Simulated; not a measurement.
# SrMnO3 (Pm-3m): from the first guess to the electronic structure

Task: find the zero-pressure cell of SrMnO3 (Pm-3m) and describe its electrons.

Method: DFT PBE, scalar-relativistic, plane waves, PAW.

Spin polarisation is switched off on purpose; where the compound carries moments, volume, stiffness and gap are then not the real material's.

**What was measured.**

Cubic perovskite SrMnO$_3$: measured structure, magnetic transition and phonons

The values concern the cubic $Pm\bar{3}m$ perovskite, not the hexagonal 4H polymorph. Except where single crystals are named, they were measured on ceramics of composition near SrMnO$_{2.99}$, with about $3.6\times10^{20}$ carriers per cm$^3$ [1].

X-ray diffraction gives $a = 3.7988 \pm 0.0003$ Å at 170 K, in the antiferromagnetic phase, and $3.8062 \pm 0.0004$ Å at 303 K, in the paramagnetic phase. The change is linear, with no anomaly near the Néel temperature [1].

Differential scanning calorimetry places the antiferromagnetic transition at 233 K, without thermal hysteresis [1].

Infrared reflectivity gives the polar $F_{1u}$ modes. At low temperature, in the antiferromagnetic phase, TO1 lies at 164 cm$^{-1}$ in the ceramic [1]. Earlier work on single crystals annealed in high-pressure oxygen, quoted in the same paper, put TO1 at 180 cm$^{-1}$ and TO2 at 190 cm$^{-1}$ [1]. The paper attributes the coupling of these two modes in the crystals to their closeness, and finds it weaker in the ceramic, where TO1 stiffens less [1]. The room-temperature reflectivity above the phonon range gives $\varepsilon_\infty = 7.6$ [1].

Raman scattering at 80 K shows peaks at 192 and 508 cm$^{-1}$, assigned to TO2 and TO4 by their frequencies [1]. Both modes are Raman-forbidden in the ideal cubic structure.

Sources

[1] "Strong spin-phonon coupling in infrared and Raman spectra of SrMnO3" (2014, arXiv:1402.2165)

The values used for the comparison:

“Strong spin-phonon coupling in infrared and Raman spectra of SrMnO3”, 2014, arxiv:1402.2165 reports, for a ceramic of SrMnO3 at 170 K: lattice constant a 3.7988 ± 0.0003 Å.

The runs below are set against these values where they give the same quantity.

## 1. The structure to begin with

The structure is cubic, space group Pm-3m (No. 221). The conventional cell has a = 3.806 Å, b = 3.806 Å, c = 3.806 Å, α = 90.00°, β = 90.00°, γ = 90.00°. Sr (site symmetry m-3m) is surrounded by 12 O at 2.69 Å. Around Mn (site symmetry m-3m) lie 6 O at 1.90 Å. O (site symmetry 4/mmm) has 2 Mn at 1.90 Å and 4 Sr at 2.69 Å as nearest neighbours.

As a file:

```
Sr Mn O
1.0
     3.80620    0.00000    0.00000
     0.00000    3.80620    0.00000
     0.00000    0.00000    3.80620
Sr Mn O
1 1 3
Cartesian
  1.9031 1.9031 1.9031
  0.0000 0.0000 0.0000
  1.9031 0.0000 0.0000
  0.0000 1.9031 0.0000
  0.0000 0.0000 1.9031
```

## 2. At the starting volume

File input.yaml:

```yaml
crystal:
  lattice:
    - [3.8062, 0.0, 0.0]
    - [0.0, 3.8062, 0.0]
    - [0.0, 0.0, 3.8062]
  atoms:
    - { symbol: Sr, position: [0.5, 0.5, 0.5] }
    - { symbol: Mn, position: [0.0, 0.0, 0.0] }
    - { symbol: O, position: [0.5, 0.0, 0.0] }
    - { symbol: O, position: [0.0, 0.5, 0.0] }
    - { symbol: O, position: [0.0, 0.0, 0.5] }
basis:
  ecutwfc: 420
  ecutrho_ratio: 4
kpoints:
  mp_grid: { grid: [8, 8, 8] }
hamiltonian:
  xc: pbe
scf:
  occupations: { method: gaussian, width: 0.05 }
output:
  forces: true
  stress: true
  eigenvalues: true
```

Run with:

```sh
dft run input.yaml --threads 1 --pin off --max-ram 2560MiB --backend cpu --events-out ev --progress --plain --runs-dir out
```

What it wrote:

```text
Warning: RAYON_NUM_THREADS=1 ignored (pool sized by the plan → 1); use --threads N
Engine: dft, x86_64-unknown-linux-gnu
Pseudopotentials: kind: paw
Pseudopotential: Sr, paw, valence charge 10, recommended cutoff 420 eV (normal), Sr.paw
Pseudopotential: Mn, paw, valence charge 15, recommended cutoff 420 eV (normal), Mn.paw
Pseudopotential: O, paw, valence charge 6, recommended cutoff 420 eV (normal), O.paw
Functional definition: PBE
  parameter kappa = 0.804
  parameter beta = 0.06672455060314922
  exchange = pbe_x(kappa = kappa, mu = beta*pi^2/3)
  correlation = pbe_c(beta = beta)
Crystal: 5 atoms, lattice volume = 55.141 Å³
Basis set: ecut = 420 eV, 1045 PW (Γ), exchange–correlation on 54×54×54 points (8 copies of the dense FFT grid, shifted against one another)
Bands: 27, of which v1, the nominal top of the filled ones, is band 22 counted from 1 (21 counted from 0)
Symmetry: 48 space group operations
Space group: Pm-3m (ITA 221), of the structure as read, at distance tolerance 3.8e-5 Å
k-points: 35 of 512
Non-local potential: Sr, projectors of the file, l = 0: 3, l = 1: 2, l = 2: 2
Non-local potential: Mn, projectors of the file, l = 0: 3, l = 1: 2, l = 2: 3, l = 3: 1
Non-local potential: O, projectors of the file, l = 0: 2, l = 1: 2, l = 2: 1
PAW form: soft (Blöchl's): semilocal exchange-correlation on the pseudo side does not see the compensation charge
PAW one-centre angular grid: Sr, 110 points (default); XC on 64 Gauss nodes
PAW one-centre angular grid: Mn, 590 points (default); XC on 64 Gauss nodes
PAW one-centre angular grid: O, 110 points (default); XC on 64 Gauss nodes
Initial density: superposition of atomic densities (neutral atoms: chi_scale 0, normalization atom), corrected by the library's trained network
Initial wavefunctions: pseudopotential atomic-orbital guess
Functional: x = pbe(κ = 0.804, μ = 0.2195149727645171), c = pbe(β = 0.06672455060314922)
SCF iter   1: F=—  HF=-9148.227743 eV  |F-HF|=—  |Δ(HF+E_count)|=         —  Δρ=6.95e-3  dr2=2.66e-2  ethr=1.77e-3  ⟨swp⟩=6.7  Hψ=4273  notcnv=0
preconditioner: auto → Kerker (q_TF=auto, 2.618 Å⁻¹)  [metal: Δε(μ)=0.013 eV  Ē_g=11.703 eV  σ=0.050 eV  W_gap=0.14  n_scr=18 (ndim 8)  ℏωp=28.7 eV  f_vac=0.001  D(μ)=13.20/eV (n_scr^D=250)]
SCF iter   2: F=—  HF=-9148.229511 eV  |F-HF|=—  |Δ(HF+E_count)|=   1.77e-3  Δρ=3.55e-3  dr2=7.05e-3  ethr=6.18e-5  ⟨swp⟩=2.1  Hψ=1600  notcnv=0
SCF iter   3: F=—  HF=-9148.229010 eV  |F-HF|=—  |Δ(HF+E_count)|=   5.01e-4  Δρ=8.22e-4  dr2=2.19e-4  ethr=1.64e-5  ⟨swp⟩=1.7  Hψ=1339  notcnv=0
SCF iter   4: F=—  HF=-9148.228959 eV  |F-HF|=—  |Δ(HF+E_count)|=   5.12e-5  Δρ=2.47e-4  dr2=1.34e-5  ethr=5.10e-7  ⟨swp⟩=2.1  Hψ=1428  notcnv=0
SCF iter   5: F=—  HF=-9148.229558 eV  |F-HF|=—  |Δ(HF+E_count)|=   5.99e-4  Δρ=5.60e-5  dr2=7.03e-7  ethr=3.12e-8  ⟨swp⟩=2.0  Hψ=1571  notcnv=0
SCF iter   6: F=-9148.229558 eV  HF=-9148.229558 eV  |F-HF|=2.75e-8  |Δ(HF+E_count)|=   1.11e-7  Δρ=1.17e-5  dr2=7.11e-8  ethr=2.33e-10  ⟨swp⟩=6.7  Hψ=4528  notcnv=0
SCF 1 converged in 6 iterations: F = -9148.229558 eV  dr2 = 7.11e-8
SCF converged after 6 iterations
Free energy (F): -9148.229558 eV
Harris-Foulkes:  -9148.229558 eV  (|F-HF|=2.75e-8)
Internal energy: -9148.212569 eV  (E = F + TS)
E sigma→0 (E₀):  -9148.221063 eV
Entropy (-TS):   -0.016989 eV (-3.398 meV/atom)
Fermi energy:    11.922167 eV
--- Per-component energies (eV) ---
  E_band       = -289.824140
  E_kinetic    = 1076.473939
  E_local      = -3723.197031  (includes V_loc(G=0)·N_el)
  E_nonlocal   = 580.782225
  E_hartree    = 1401.986899
  E_xc         = -510.758257
  E_vxc        = -593.407165  (∫ρ·V_xc dr)
  E_paw        = -4461.808580  (= ΣΔE_a)
  E_vpaw       = -434.459422  (= ΣTr[D̂ρ^β])
  E_aug_tail   = 0.007394  (compensation charges beyond the density's cutoff)
  E_ewald      = -3511.699158
  E_smearing   = -0.016989  (= −TS)
  E_closure    = 0.000000  (closes the sum)
  Σ components = -9148.229558   (vs F -9148.229558, Δ=0.00e0)
--- Forces (eV/Å), atoms counted from 1 ---
  atom   1  Sr     0.00000000    -0.00000000    -0.00000000
  atom   2  Mn     0.00000000    -0.00000000     0.00000000
  atom   3  O     -0.00000000    -0.00000000     0.00000000
  atom   4  O      0.00000000     0.00000000     0.00000000
  atom   5  O      0.00000000     0.00000000    -0.00000000
  max |Σ_I F_I| component: 1.61e-29 eV/Å
--- Stress (GPa, compression-positive) ---
       -1.268466      -0.000000       0.000000
        0.000000      -1.268466       0.000000
        0.000000       0.000000      -1.268466
  P = ⅓ Tr σ = -1.2685 GPa (-12.685 kbar)
--- Band table (eV; the first three rows and the last of 35) ---
  k-point 0: bands = ["-68.6280", "-37.3546", "-37.3546", "-37.3546", "-21.6482", "-7.3843", "-5.9292", "-5.9292", "-3.6654", "-3.6654", "-3.6654", "6.9867", "6.9867", "6.9867", "9.4155", "9.4155", "9.4155", "10.2129", "10.2129", "10.2129", "10.2473", "10.2473", "10.2473", "11.9129", "11.9129", "16.4256", "16.4256"]
  k-point 1: bands = ["-68.6280", "-37.3555", "-37.3545", "-37.3545", "-21.6431", "-7.3816", "-5.9858", "-5.9223", "-3.6543", "-3.6543", "-3.5542", "6.7417", "6.9828", "6.9828", "9.0219", "9.0219", "9.2683", "9.6557", "9.9811", "9.9811", "10.2562", "10.8442", "10.8442", "11.9153", "12.5060", "16.7005", "16.7187"]
  k-point 2: bands = ["-68.6280", "-37.3577", "-37.3544", "-37.3544", "-21.6306", "-7.4007", "-6.0600", "-5.9056", "-3.6273", "-3.6273", "-3.3200", "6.1916", "6.9781", "6.9781", "8.4372", "8.4372", "8.8506", "8.9481", "9.8439", "9.8439", "10.2779", "11.5021", "11.5021", "11.9198", "13.3779", "17.4218", "17.4344"]
  k-point 34: bands = ["-68.6279", "-37.3599", "-37.3599", "-37.3599", "-21.5576", "-6.0048", "-6.0048", "-6.0048", "-4.0047", "-4.0047", "-4.0047", "4.6675", "5.7973", "5.7973", "6.6260", "6.6260", "6.6260", "10.6507", "10.6507", "10.6507", "12.4653", "12.4653", "12.4653", "16.1596", "16.1596", "18.1388", "18.1388"]
```

It took 1.3 s on 1 thread of AMD EPYC 9R45 (Zen 5), shared host; peak memory 0.37 GiB.

This gives: volume 11.028 Å³/atom, pressure -1.27 GPa, no gap.

## 3. Next volume: 10.935 Å³/atom

Edit input.yaml of step 2 so:

```diff
@@ -2,5 +2,5 @@
   lattice:
-    - [3.8062, 0.0, 0.0]
-    - [0.0, 3.8062, 0.0]
-    - [0.0, 0.0, 3.8062]
+    - [3.7954406493, 0.0, 0.0]
+    - [0.0, 3.7954406493, 0.0]
+    - [0.0, 0.0, 3.7954406493]
   atoms:
```

Run with:

```sh
dft run input.yaml --threads 1 --pin off --max-ram 2560MiB --backend cpu --events-out ev --progress --plain --runs-dir out
```

What it wrote:

```text
Warning: RAYON_NUM_THREADS=1 ignored (pool sized by the plan → 1); use --threads N
[... 10 set-up lines as earlier in the session ...]
Crystal: 5 atoms, lattice volume = 54.675 Å³
Basis set: ecut = 420 eV, 1045 PW (Γ), exchange–correlation on 54×54×54 points (8 copies of the dense FFT grid, shifted against one another)
Bands: 27, of which v1, the nominal top of the filled ones, is band 22 counted from 1 (21 counted from 0)
[... 2 set-up lines as earlier in the session ...]
k-points: 35 of 512
[... 10 set-up lines as earlier in the session ...]
SCF iter   1: F=—  HF=-9148.229555 eV  |F-HF|=—  |Δ(HF+E_count)|=         —  Δρ=6.66e-3  dr2=2.35e-2  ethr=1.77e-3  ⟨swp⟩=6.7  Hψ=4281  notcnv=0
preconditioner: auto → Kerker (q_TF=auto, 2.621 Å⁻¹)  [metal: Δε(μ)=0.013 eV  Ē_g=11.754 eV  σ=0.050 eV  W_gap=0.15  n_scr=18 (ndim 8)  ℏωp=28.8 eV  f_vac=0.001  D(μ)=13.29/eV (n_scr^D=256)]
SCF iter   2: F=—  HF=-9148.231313 eV  |F-HF|=—  |Δ(HF+E_count)|=   1.76e-3  Δρ=3.45e-3  dr2=6.28e-3  ethr=5.47e-5  ⟨swp⟩=2.1  Hψ=1622  notcnv=0
SCF iter   3: F=—  HF=-9148.230875 eV  |F-HF|=—  |Δ(HF+E_count)|=   4.37e-4  Δρ=8.06e-4  dr2=2.00e-4  ethr=1.46e-5  ⟨swp⟩=2.1  Hψ=1470  notcnv=0
SCF iter   4: F=—  HF=-9148.230826 eV  |F-HF|=—  |Δ(HF+E_count)|=   4.91e-5  Δρ=2.31e-4  dr2=1.16e-5  ethr=4.66e-7  ⟨swp⟩=2.0  Hψ=1434  notcnv=0
SCF iter   5: F=—  HF=-9148.231424 eV  |F-HF|=—  |Δ(HF+E_count)|=   5.98e-4  Δρ=5.61e-5  dr2=6.41e-7  ethr=2.69e-8  ⟨swp⟩=2.1  Hψ=1649  notcnv=0
SCF iter   6: F=-9148.231424 eV  HF=-9148.231424 eV  |F-HF|=2.19e-8  |Δ(HF+E_count)|=   1.30e-7  Δρ=1.10e-5  dr2=5.80e-8  ethr=2.33e-10  ⟨swp⟩=6.7  Hψ=4466  notcnv=0
SCF 1 converged in 6 iterations: F = -9148.231424 eV  dr2 = 5.80e-8
SCF converged after 6 iterations
Free energy (F): -9148.231424 eV
Harris-Foulkes:  -9148.231424 eV  (|F-HF|=2.19e-8)
Internal energy: -9148.214520 eV  (E = F + TS)
E sigma→0 (E₀):  -9148.222972 eV
Entropy (-TS):   -0.016905 eV (-3.381 meV/atom)
Fermi energy:    12.070546 eV
--- Per-component energies (eV) ---
  E_band       = -284.552311
  E_kinetic    = 1077.376340
  E_local      = -3709.211066  (includes V_loc(G=0)·N_el)
  E_nonlocal   = 580.773854
  E_hartree    = 1397.354070
  E_xc         = -511.033548
  E_vxc        = -593.786875  (∫ρ·V_xc dr)
  E_paw        = -4461.827416  (= ΣΔE_a)
  E_vpaw       = -434.423099  (= ΣTr[D̂ρ^β])
  E_aug_tail   = 0.007402  (compensation charges beyond the density's cutoff)
  E_ewald      = -3521.654156
  E_smearing   = -0.016905  (= −TS)
  E_closure    = -0.000000  (closes the sum)
  Σ components = -9148.231424   (vs F -9148.231424, Δ=0.00e0)
--- Forces (eV/Å), atoms counted from 1 ---
  atom   1  Sr    -0.00000000     0.00000000     0.00000000
  atom   2  Mn     0.00000000    -0.00000000     0.00000000
  atom   3  O     -0.00000000    -0.00000000     0.00000000
  atom   4  O      0.00000000     0.00000000     0.00000000
  atom   5  O      0.00000000    -0.00000000     0.00000000
  max |Σ_I F_I| component: 8.35e-30 eV/Å
--- Stress (GPa, compression-positive) ---
        0.206443      -0.000000       0.000000
       -0.000000       0.206443       0.000000
        0.000000       0.000000       0.206443
  P = ⅓ Tr σ = 0.2064 GPa (2.064 kbar)
--- Band table (eV; the first three rows and the last of 35) ---
  k-point 0: bands = ["-68.4933", "-37.2218", "-37.2218", "-37.2218", "-21.4921", "-7.2946", "-5.8251", "-5.8251", "-3.5129", "-3.5129", "-3.5129", "7.0975", "7.0975", "7.0975", "9.5306", "9.5306", "9.5306", "10.3450", "10.3450", "10.3450", "10.3728", "10.3728", "10.3728", "12.0697", "12.0697", "16.5651", "16.5651"]
  k-point 1: bands = ["-68.4933", "-37.2228", "-37.2218", "-37.2218", "-21.4867", "-7.2923", "-5.8820", "-5.8180", "-3.5015", "-3.5015", "-3.3995", "6.8492", "7.0928", "7.0928", "9.1332", "9.1332", "9.3811", "9.7838", "10.1090", "10.1090", "10.3819", "10.9781", "10.9781", "12.0723", "12.6685", "16.8429", "16.8618"]
  k-point 2: bands = ["-68.4933", "-37.2251", "-37.2216", "-37.2216", "-21.4737", "-7.3133", "-5.9554", "-5.8009", "-3.4735", "-3.4735", "-3.1603", "6.2915", "7.0854", "7.0854", "8.5438", "8.5438", "8.9718", "9.0561", "9.9696", "9.9696", "10.4041", "11.6440", "11.6440", "12.0772", "13.5507", "17.5734", "17.5862"]
  k-point 34: bands = ["-68.4932", "-37.2273", "-37.2273", "-37.2273", "-21.3975", "-5.8966", "-5.8966", "-5.8966", "-3.8633", "-3.8633", "-3.8633", "4.7609", "5.8850", "5.8850", "6.7303", "6.7303", "6.7303", "10.7812", "10.7812", "10.7812", "12.6219", "12.6219", "12.6219", "16.3558", "16.3558", "18.3064", "18.3064"]
```

It took 1.4 s on 1 thread of AMD EPYC 9R45 (Zen 5), shared host; peak memory 0.38 GiB.

This gives: volume 10.935 Å³/atom, pressure 0.21 GPa, a metal on this mesh.

## 4. Stepping to 10.948 Å³/atom

Edit input.yaml of step 3 so:

```diff
@@ -2,5 +2,5 @@
   lattice:
-    - [3.7954406493, 0.0, 0.0]
-    - [0.0, 3.7954406493, 0.0]
-    - [0.0, 0.0, 3.7954406493]
+    - [3.7969203035, 0.0, 0.0]
+    - [0.0, 3.7969203035, 0.0]
+    - [0.0, 0.0, 3.7969203035]
   atoms:
```

Run with:

```sh
dft run input.yaml --threads 1 --pin off --max-ram 2560MiB --backend cpu --events-out ev --progress --plain --runs-dir out
```

What it wrote:

```text
Warning: RAYON_NUM_THREADS=1 ignored (pool sized by the plan → 1); use --threads N
[... 10 set-up lines as earlier in the session ...]
Crystal: 5 atoms, lattice volume = 54.739 Å³
Basis set: ecut = 420 eV, 1045 PW (Γ), exchange–correlation on 54×54×54 points (8 copies of the dense FFT grid, shifted against one another)
Bands: 27, of which v1, the nominal top of the filled ones, is band 22 counted from 1 (21 counted from 0)
[... 2 set-up lines as earlier in the session ...]
k-points: 35 of 512
[... 10 set-up lines as earlier in the session ...]
SCF iter   1: F=—  HF=-9148.229394 eV  |F-HF|=—  |Δ(HF+E_count)|=         —  Δρ=6.70e-3  dr2=2.40e-2  ethr=1.77e-3  ⟨swp⟩=6.7  Hψ=4288  notcnv=0
preconditioner: auto → Kerker (q_TF=auto, 2.621 Å⁻¹)  [metal: Δε(μ)=0.013 eV  Ē_g=11.747 eV  σ=0.050 eV  W_gap=0.15  n_scr=18 (ndim 8)  ℏωp=28.8 eV  f_vac=0.000  D(μ)=13.28/eV (n_scr^D=256)]
SCF iter   2: F=—  HF=-9148.231181 eV  |F-HF|=—  |Δ(HF+E_count)|=   1.79e-3  Δρ=3.46e-3  dr2=6.39e-3  ethr=5.57e-5  ⟨swp⟩=2.0  Hψ=1587  notcnv=0
SCF iter   3: F=—  HF=-9148.230740 eV  |F-HF|=—  |Δ(HF+E_count)|=   4.40e-4  Δρ=8.08e-4  dr2=2.02e-4  ethr=1.49e-5  ⟨swp⟩=2.1  Hψ=1494  notcnv=0
SCF iter   4: F=—  HF=-9148.230689 eV  |F-HF|=—  |Δ(HF+E_count)|=   5.19e-5  Δρ=2.33e-4  dr2=1.17e-5  ethr=4.70e-7  ⟨swp⟩=2.0  Hψ=1421  notcnv=0
SCF iter   5: F=—  HF=-9148.231284 eV  |F-HF|=—  |Δ(HF+E_count)|=   5.95e-4  Δρ=5.61e-5  dr2=6.45e-7  ethr=2.72e-8  ⟨swp⟩=2.0  Hψ=1647  notcnv=0
SCF iter   6: F=-9148.231284 eV  HF=-9148.231284 eV  |F-HF|=2.28e-8  |Δ(HF+E_count)|=   1.28e-7  Δρ=1.12e-5  dr2=5.99e-8  ethr=2.33e-10  ⟨swp⟩=6.7  Hψ=4468  notcnv=0
SCF 1 converged in 6 iterations: F = -9148.231284 eV  dr2 = 5.99e-8
SCF converged after 6 iterations
Free energy (F): -9148.231284 eV
Harris-Foulkes:  -9148.231284 eV  (|F-HF|=2.28e-8)
Internal energy: -9148.214362 eV  (E = F + TS)
E sigma→0 (E₀):  -9148.222823 eV
Entropy (-TS):   -0.016921 eV (-3.384 meV/atom)
Fermi energy:    12.050043 eV
--- Per-component energies (eV) ---
  E_band       = -285.280694
  E_kinetic    = 1077.254500
  E_local      = -3711.137183  (includes V_loc(G=0)·N_el)
  E_nonlocal   = 580.771758
  E_hartree    = 1397.991010
  E_xc         = -510.996324
  E_vxc        = -593.735457  (∫ρ·V_xc dr)
  E_paw        = -4461.823741  (= ΣΔE_a)
  E_vpaw       = -434.426811  (= ΣTr[D̂ρ^β])
  E_aug_tail   = 0.007389  (compensation charges beyond the density's cutoff)
  E_ewald      = -3520.281772
  E_smearing   = -0.016921  (= −TS)
  E_closure    = -0.000000  (closes the sum)
  Σ components = -9148.231284   (vs F -9148.231284, Δ=0.00e0)
--- Forces (eV/Å), atoms counted from 1 ---
  atom   1  Sr    -0.00000000     0.00000000     0.00000000
  atom   2  Mn     0.00000000    -0.00000000     0.00000000
  atom   3  O      0.00000000    -0.00000000    -0.00000000
  atom   4  O      0.00000000     0.00000000     0.00000000
  atom   5  O      0.00000000     0.00000000     0.00000000
  max |Σ_I F_I| component: 1.81e-29 eV/Å
--- Stress (GPa, compression-positive) ---
       -0.000236       0.000000       0.000000
        0.000000      -0.000236       0.000000
        0.000000       0.000000      -0.000236
  P = ⅓ Tr σ = -0.0002 GPa (-0.002 kbar)
--- Band table (eV; the first three rows and the last of 35) ---
  k-point 0: bands = ["-68.5119", "-37.2402", "-37.2402", "-37.2402", "-21.5136", "-7.3070", "-5.8395", "-5.8395", "-3.5340", "-3.5340", "-3.5340", "7.0822", "7.0822", "7.0822", "9.5147", "9.5147", "9.5147", "10.3267", "10.3267", "10.3267", "10.3555", "10.3555", "10.3555", "12.0480", "12.0480", "16.5458", "16.5458"]
  k-point 1: bands = ["-68.5119", "-37.2411", "-37.2401", "-37.2401", "-21.5083", "-7.3047", "-5.8964", "-5.8325", "-3.5225", "-3.5225", "-3.4208", "6.8344", "7.0775", "7.0775", "9.1179", "9.1179", "9.3655", "9.7661", "10.0913", "10.0913", "10.3646", "10.9596", "10.9596", "12.0506", "12.6460", "16.8233", "16.8420"]
  k-point 2: bands = ["-68.5119", "-37.2434", "-37.2399", "-37.2399", "-21.4953", "-7.3254", "-5.9698", "-5.8154", "-3.4947", "-3.4947", "-3.1824", "6.2777", "7.0705", "7.0705", "8.5291", "8.5291", "8.9550", "9.0412", "9.9522", "9.9522", "10.3866", "11.6244", "11.6244", "12.0554", "13.5268", "17.5524", "17.5652"]
  k-point 34: bands = ["-68.5118", "-37.2456", "-37.2456", "-37.2456", "-21.4196", "-5.9116", "-5.9116", "-5.9116", "-3.8828", "-3.8828", "-3.8828", "4.7480", "5.8728", "5.8728", "6.7159", "6.7159", "6.7159", "10.7632", "10.7632", "10.7632", "12.6002", "12.6002", "12.6002", "16.3286", "16.3286", "18.2832", "18.2832"]
```

Run time: 1.4 s. Hardware: 1 thread of AMD EPYC 9R45 (Zen 5), shared host; peak memory 0.38 GiB.

Result: volume 10.948 Å³/atom, pressure 0.00 GPa, a metal on this mesh.

## 5. The way to zero pressure

```
step  level   mesh  relaxed  volume (Å³/atom)  pressure (GPa)
   2    PBE  8×8×8  nothing            11.028           -1.27
   3    PBE  8×8×8  nothing            10.935            0.21
   4    PBE  8×8×8  nothing            10.948            0.00
```

The cell before and after:

| cell as typed | before | after | change |
| --- | --- | --- | --- |
| a (Å) | 3.806 | 3.797 | -0.2 % |
| b (Å) | 3.806 | 3.797 | -0.2 % |
| c (Å) | 3.806 | 3.797 | -0.2 % |
| volume (Å³/atom) | 11.028 | 10.948 | -0.7 % |
| shortest distance (Å) | 1.903 | 1.898 | -0.2 % |
| space group | Pm-3m | Pm-3m | same |

(Continued in part 2 of 2.)
